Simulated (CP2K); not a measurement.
# HF/3-21G run of I2 (iodine)

What is the energy change on altering one bond length of I2 (iodine) at HF/3-21G? 

Program for the calculation: CP2K 2026.2.

8 further runs of the same task are left out: 5 that didn't finish, 3 set aside as unsound or not needed.

**Experimental background.**

Time-resolved x-ray scattering from vapour at about 373 K and 50 Torr, pumped at 520 nm, gives an I–I separation of $2.3 \pm 0.4$ Å at the start of dissociation, against a known value quoted as 2.666 Å [1]. For the excited B state the same experiment gives an equilibrium separation of $3.7 \pm 0.1$ Å, in line with the range of about 3.6–3.8 Å expected for the vibrational levels involved [1]. This is not the potential minimum, which lies near 3.0 Å. The B-state beat appears at an angular frequency of $11.6 \pm 1.1$ rad/ps [1], or roughly 60 cm$^{-1}$, about half the harmonic wavenumber of that state.

Emission bands from a discharge have a mean spacing of 210 cm$^{-1}$, matching an earlier ground-state vibrational interval [2]. This is an anharmonic spacing, not the harmonic wavenumber; anharmonicity puts even the fundamental about 1 cm$^{-1}$ below the harmonic value.

Two B–X lines, measured against a frequency comb and corrected for pressure and power shifts, have $a_1$ hyperfine components at $576\,280\,542\,700.5$ kHz for P(34) 39-0 and $576\,292\,529\,065.3$ kHz for R(36) 39-0, each known to about 5 kHz [4]. Because they end on $v'=39$, they lie roughly 0.4 eV above the energy between the two potential minima.

Hyperfine fits give the iodine quadrupole coupling as a difference, $\Delta eQq$, B state minus X state:

- R(37) 16-1: $1935.034 \pm 0.002$ MHz [3]
- P(33) 16-1: $1935.059 \pm 0.003$ MHz [3]
- R(101) 17-1: $1933.277 \pm 0.002$ MHz [3]
- P(131) 18-1: $1931.596 \pm 0.003$ MHz [3]
- P(34) 39-0: $1898.753 \pm 0.003$ MHz [4]
- R(36) 39-0: $1898.719 \pm 0.004$ MHz [4]

These belong to different rovibrational levels, so their spread is not experimental scatter. The corresponding difference in the scalar spin–spin constant is $-9.1 \pm 0.2$ kHz for P(34) 39-0 [4].

Sources

[1] "Characterizing dissociative motion in time-resolved x-ray scattering from gas-phase diatomic molecules" (2019, arXiv:1902.01972)
[2] "Description and Analysis of the First Spectrum of Iodine" (1959, doi:10.6028/Jres.063A.001)
[3] "Absolute frequency measurements and hyperfine structures of the molecular iodine transitions at 578 nm" (2016, arXiv:1603.07416)
[4] "Measurement of transition frequencies and hyperfine constants of molecular iodine at 520.2 nm" (2024, arXiv:2409.16522)

The runs below aren't set against these values.

### Step 1. Starting point

I2: 2 atoms, total charge 0, spin state singlet. As SMILES, `II`. The coordinates come from a PBE0-D4/def2-TZVP relaxation.

Bond lengths: I1–I2 2.656 Å.

### Step 2. The energy at HF/3-21G

The input, gas.inp:

```
&GLOBAL
   PROJECT gas
   RUN_TYPE ENERGY
   PRINT_LEVEL MEDIUM
&END

&FORCE_EVAL
   METHOD Quickstep
   &DFT
      BASIS_SET_FILE_NAME ./3_21g.basis
      POTENTIAL_FILE_NAME POTENTIAL
      CHARGE 0
      MULTIPLICITY 1
      &QS
         METHOD GAPW
         EPS_DEFAULT 1.0E-10
      &END
      &MGRID
         CUTOFF 280
         REL_CUTOFF 50
         NGRIDS 4
      &END
      &POISSON
         PERIODIC NONE
         POISSON_SOLVER MULTIPOLE
      &END
      &SCF
         SCF_GUESS ATOMIC
         EPS_SCF 1.0E-06
         MAX_SCF 40
         &OT ON
            MINIMIZER DIIS
            PRECONDITIONER FULL_ALL
         &END
         &OUTER_SCF
            EPS_SCF 1.0E-06
            MAX_SCF 10
         &END
      &END
      &XC
         &XC_FUNCTIONAL NONE
         &END
         &HF
            FRACTION 1
            &SCREENING
               EPS_SCHWARZ 1.0E-10
               SCREEN_ON_INITIAL_P F
            &END
            &INTERACTION_POTENTIAL
               POTENTIAL_TYPE COULOMB
            &END
            &MEMORY
               MAX_MEMORY 1050
            &END
         &END
      &END
      &PRINT
         &MOMENTS
            PERIODIC F
            REFERENCE COM
            MAX_MOMENT 1
         &END
         &MO_CUBES
            NLUMO 1
            NHOMO -1
            WRITE_CUBE F
         &END
         &LOWDIN ON
         &END
         &HIRSHFELD OFF
         &END
      &END
   &END
   &SUBSYS
      &CELL
         ABC [angstrom] 7 7 9.7
         PERIODIC NONE
      &END
      &COORD
         I      0.000000     0.000000     0.004660
         I      0.000000     0.000000     2.660350
      &END
      &TOPOLOGY
         &CENTER_COORDINATES
         &END
      &END
      &KIND I
         BASIS_SET 3-21G
         POTENTIAL ALL
         LEBEDEV_GRID 194
         RADIAL_GRID 100
      &END
   &END
&END
```

On the command line:

```
$ OMP_NUM_THREADS=1 cp2k.psmp gas.inp > gas.out
```

Standard output:

```text
CP2K| version string:                                       CP2K version 2026.2
 CP2K| Input file name                                                   gas.inp

 GLOBAL| Basis set file name                                       ./3_21g.basis
 GLOBAL| Potential file name                                           POTENTIAL
 GLOBAL| Coordinate file name                                      __STD_INPUT__
 GLOBAL| Method name                                                        CP2K
 GLOBAL| Project name                                                        gas
 GLOBAL| Run type                                                         ENERGY
 GLOBAL| FFT library                                                       FFTW3
 GLOBAL| Diagonalization library                                       ScaLAPACK
 GLOBAL| Global print level                                               MEDIUM
 GLOBAL| Total number of message passing processes                             1
 GLOBAL| Number of threads for this process                                    1
 GLOBAL| CPU model name                                                  UNKNOWN

 CELL| Volume [angstrom^3]:                                           475.300000
 CELL| Vector a [angstrom]:       7.000     0.000     0.000   |a| =     7.000000
 CELL| Vector b [angstrom]:       0.000     7.000     0.000   |b| =     7.000000
 CELL| Vector c [angstrom]:       0.000     0.000     9.700   |c| =     9.700000
 CELL| Angle (b,c), alpha [degree]:                                    90.000000
 CELL| Angle (a,c), beta  [degree]:                                    90.000000
 CELL| Angle (a,b), gamma [degree]:                                    90.000000
 CELL| Numerically orthorhombic:                                             YES
 CELL| Periodicity                                                          NONE

 GENERATE|  Preliminary Number of Bonds generated:                             0
 GENERATE|  Achieved consistency in connectivity generation.

 PW_GRID| Information for grid number                                          1
 PW_GRID| Cutoff [a.u.]                                                     33.8
 PW_GRID| spherical cutoff:                                                   NO
 PW_GRID|   Bounds   1              0      49                Points:          50
 PW_GRID|   Bounds   2              0      49                Points:          50
 PW_GRID|   Bounds   3              0      49                Points:          50
 PW_GRID| Volume element (a.u.^3)  0.2566E-01     Volume (a.u.^3)      3207.4834
 PW_GRID| Grid span                                                    HALFSPACE

 DFT| Spin restricted Kohn-Sham (RKS) calculation                            RKS
 DFT| Multiplicity                                                             1
 DFT| Number of spin states                                                    1
 DFT| Charge                                                                   0
 DFT| Self-interaction correction (SIC)                                       NO
 DFT| Cutoffs: density                                              1.000000E-10
 DFT|          gradient                                             1.000000E-10
 DFT|          tau                                                  1.000000E-10
 DFT|          cutoff_smoothing_range                               0.000000E+00
 DFT| XC density smoothing                                                  NONE
 DFT| XC derivatives                                                          PW

 FUNCTIONAL| NO EXCHANGE-CORRELATION FUNCTIONAL USED.

 QS| Method:                                                                GAPW
 QS| Density plane wave grid type                        NON-SPHERICAL FULLSPACE
 QS| Number of grid levels:                                                    4
 QS| Density cutoff [a.u.]:                                                140.0
 QS| Multi grid cutoff [a.u.]: 1) grid level                               140.0
 QS|                           2) grid level                                46.7
 QS|                           3) grid level                                15.6
 QS|                           4) grid level                                 5.2
 QS| Grid level progression factor:                                          3.0
 QS| Relative density cutoff [a.u.]:                                        25.0
 QS| Interaction thresholds: eps_pgf_orb:                                1.0E-05
 QS|                         eps_filter_matrix:                          0.0E+00
 QS|                         eps_core_charge:                            1.0E-12
 QS|                         eps_rho_gspace:                             1.0E-10
 QS|                         eps_rho_rspace:                             1.0E-10
 QS|                         eps_gvg_rspace:                             1.0E-05
 QS|                         eps_ppl:                                    1.0E-02
 QS|                         eps_ppnl:                                   1.0E-07
 QS| GAPW|      One center basis from orbital basis primitives
 QS| GAPW|                   eps_fit:                                    1.0E-04
 QS| GAPW|                   eps_iso:                                    1.0E-12
 QS| GAPW|                   eps_svd:                                    1.0E-08
 QS| GAPW|                   eps_cpc:                                    1.0E-10
 QS| GAPW|   atom-r-grid: quadrature:                                     GC_LOG
 QS| GAPW|      atom-s-grid:  max l :                                          4
 QS| GAPW|      max_l_rho0 :                                                   2

 ATOMIC KIND INFORMATION
[... 133 lines left out ...]
  Decoupling Energy:                                               0.0000191699
[... 4 lines left out ...]
  Decoupling Energy:                                               0.0002728097
[... 3 lines left out ...]
  Decoupling Energy:                                               0.0003679488
[... 3 lines left out ...]
  Decoupling Energy:                                               0.0006112539
[... 3 lines left out ...]
  Decoupling Energy:                                               0.0005692613
[... 3 lines left out ...]
  Decoupling Energy:                                               0.0008497410
[... 3 lines left out ...]
  Decoupling Energy:                                               0.0007780781
[... 3 lines left out ...]
  Decoupling Energy:                                               0.0008126458
[... 3 lines left out ...]
  Decoupling Energy:                                               0.0009981242
[... 3 lines left out ...]
  Decoupling Energy:                                               0.0010901724
[... 3 lines left out ...]
  Decoupling Energy:                                               0.0010561171
[... 3 lines left out ...]
  Decoupling Energy:                                               0.0010460498
[... 3 lines left out ...]
  Decoupling Energy:                                               0.0010526527
[... 3 lines left out ...]
  Decoupling Energy:                                               0.0010922757
[... 3 lines left out ...]
  Decoupling Energy:                                               0.0010251138
[... 3 lines left out ...]
  Decoupling Energy:                                               0.0010689688
[... 3 lines left out ...]
  Decoupling Energy:                                               0.0010677480
[... 3 lines left out ...]
  Decoupling Energy:                                               0.0010661952
[... 3 lines left out ...]
  Decoupling Energy:                                               0.0010394639
[... 3 lines left out ...]
  Decoupling Energy:                                               0.0009575137
[... 15 lines left out ...]
  Core Hamiltonian energy:                                 -12008.23133484682330
[... 1 line left out ...]
  Exchange-correlation energy:                                  0.00000000000000
[... 5 lines left out ...]
  Total energy:                                            -13774.32186691535026
[... 14 lines left out ...]
  Step     Update method      Time    Convergence         Total energy    Change
[... 3 lines left out ...]
  Decoupling Energy:                                               0.0001085445
[... 3 lines left out ...]
  Decoupling Energy:                                               0.0000068693
[... 3 lines left out ...]
  Decoupling Energy:                                               0.0000251889
[... 3 lines left out ...]
  Decoupling Energy:                                               0.0000011608
[... 1 line left out ...]
  Decoupling Energy:                                              -0.0000000351
     9 OT DIIS     0.15E+00    0.1     0.00075943    -13774.6050993536 -7.84E-05
  Decoupling Energy:                                              -0.0000000493
    10 OT DIIS     0.15E+00    0.1     0.00075582    -13774.6050976972  1.66E-06
  Decoupling Energy:                                              -0.0000000453
    11 OT DIIS     0.15E+00    0.1     0.00006013    -13774.6052510810 -1.53E-04
  Decoupling Energy:                                              -0.0000000491
    12 OT DIIS     0.15E+00    0.1     0.00003646    -13774.6052523093 -1.23E-06
  Decoupling Energy:                                              -0.0000000491
    13 OT DIIS     0.15E+00    0.1     0.00001347    -13774.6052527851 -4.76E-07
  Decoupling Energy:                                              -0.0000000493
    14 OT DIIS     0.15E+00    0.1     0.00000152    -13774.6052528459 -6.08E-08
  Decoupling Energy:                                              -0.0000000493
    15 OT DIIS     0.15E+00    0.1     0.00000047    -13774.6052529223 -7.64E-08

  *** SCF run converged in    15 steps ***

  Electronic density on regular grids:        -55.3195330784       50.6804669216
  Core density on regular grids:              106.0000000000        0.0000000000
  Hard and soft densities (Lebedev):         -106.4310009265      -55.7505337703
  Total Rho_soft + Rho1_hard - Rho1_soft     -106.0000002346
  Total charge density (r-space):              -0.0000002346
  Total Rho_soft + Rho0_soft (g-space):        -0.0000008001

  Overlap energy of the core charge distribution:               0.00000000071223
  Self energy of the core charge distribution:              -3169.61708037129574
  Core Hamiltonian energy:                                 -12008.43865201508743
  Hartree energy:                                             414.96928678443419
  Exchange-correlation energy:                                  0.00000000000000
  Hartree-Fock Exchange energy:                              -347.62867468202126

  GAPW| Exc from hard and soft atomic rho1:                     0.00000000000000
  GAPW| local Eh = 1 center integrals:                       1336.10986736092104

  Total energy:                                            -13774.60525292233433

  outer SCF iter =    2 RMS gradient =   0.47E-06 energy =     -13774.6052529223
  outer SCF loop converged in   2 iterations or   55 steps

 !-----------------------------------------------------------------------------!
                     Mulliken Population Analysis

 #  Atom  Element  Kind  Atomic population                           Net charge
       1     I        1         53.000003                             -0.000003
       2     I        1         52.999997                              0.000003
 # Total charge                            106.000000                 -0.000000

 !-----------------------------------------------------------------------------!

 LOWDIN POPULATION ANALYSIS

 #  Atom  Element  Kind  Atomic population                           Net charge
       1     I        1         53.000001                             -0.000001
       2     I        1         52.999999                              0.000001
 # Total charge                            106.000000                 -0.000000

 ELECTRIC/MAGNETIC MOMENTS
  Reference Point [Bohr]              6.61404147      6.61404147      9.16517174
  Charges
    Electronic=   -106.00000000    Core=   106.00000000    Total=    -0.00000000
  Dipoles are based on the traditional operator.
  Dipole moment [Debye]
    X= -0.4563977E-05 Y=  0.1254443E-04 Z=  0.1824781E-05  Total=      0.0000135

  Eigenvalues of the occupied subspace spin            1
 ---------------------------------------------
   -1170.02353081  -1170.02263504   -180.06611320   -180.06610436
    -168.30864938   -168.30843651   -168.30731079   -168.30730409
    -168.30722490   -168.30721791    -37.83860257    -37.83856069
[... 9 lines of this table left out ...]
      -0.44707425     -0.43157045     -0.43157004     -0.34853909
      -0.34853842
 Fermi Energy [eV] :   -9.484213

  Using OT eigensolver for additional unoccupied orbitals spin            1
  Lowest Eigenvalues of the unoccupied subspace spin            1
 -----------------------------------------------------
 OT| Eigensolver reached convergence in 53 iterations
      -0.00762154

 HOMO - LUMO gap [eV] :    9.276820

 ENERGY| Total FORCE_EVAL ( QS ) energy [hartree]         -13774.605252922334330

 MEMORY| Estimated peak process memory [MiB]                                 344

 -------------------------------------------------------------------------------
 ----                             MULTIGRID INFO                            ----
 -------------------------------------------------------------------------------
 count for grid        1:           4318          cutoff [a.u.]          140.00
 count for grid        2:            242          cutoff [a.u.]           46.67
 count for grid        3:             65          cutoff [a.u.]           15.56
 count for grid        4:              8          cutoff [a.u.]            5.19
 total gridlevel count  :           4633

 -------------------------------------------------------------------------------
 -                                                                             -
 -                                T I M I N G                                  -
 -                                                                             -
 -------------------------------------------------------------------------------
 SUBROUTINE                       CALLS  ASD         SELF TIME        TOTAL TIME
                                MAXIMUM       AVERAGE  MAXIMUM  AVERAGE  MAXIMUM
 CP2K                                 1  1.0    0.006    0.006   10.268   10.268
 qs_energies                          1  2.0    0.000    0.000   10.138   10.138
 scf_env_do_scf                       1  3.0    0.000    0.000    9.908    9.908
 qs_ks_update_qs_env                 57  5.0    0.000    0.000    7.875    7.875
 rebuild_ks_matrix                   55  6.0    0.000    0.000    7.873    7.873
 qs_ks_build_kohn_sham_matrix        55  7.0    0.007    0.007    7.873    7.873
 scf_env_do_scf_inner_loop           55  4.0    0.004    0.004    7.574    7.574
 fft_wrap_pw1pw2                    610  9.4    0.006    0.006    3.313    3.313
 hfx_ks_matrix                       55  8.0    0.001    0.001    3.305    3.305
 integrate_four_center               55  9.0    0.007    0.007    3.302    3.302
 fft_wrap_pw1pw2_140                277 10.2    0.032    0.032    3.044    3.044
 integrate_four_center_main          55 10.0    0.005    0.005    2.813    2.813
 integrate_four_center_bin           55 11.0    2.808    2.808    2.808    2.808
 init_scf_loop                        2  4.0    0.000    0.000    2.335    2.335
 fft3d_s                            611 11.3    2.030    2.030    2.038    2.038
 -------------------------------------------------------------------------------

 -------------------------------------------------------------------------------
```

Wall time 11 s (1 thread of Arm Neoverse V2, shared host); peak memory 0.34 GiB.

(Part 1 of 2 ends here.)
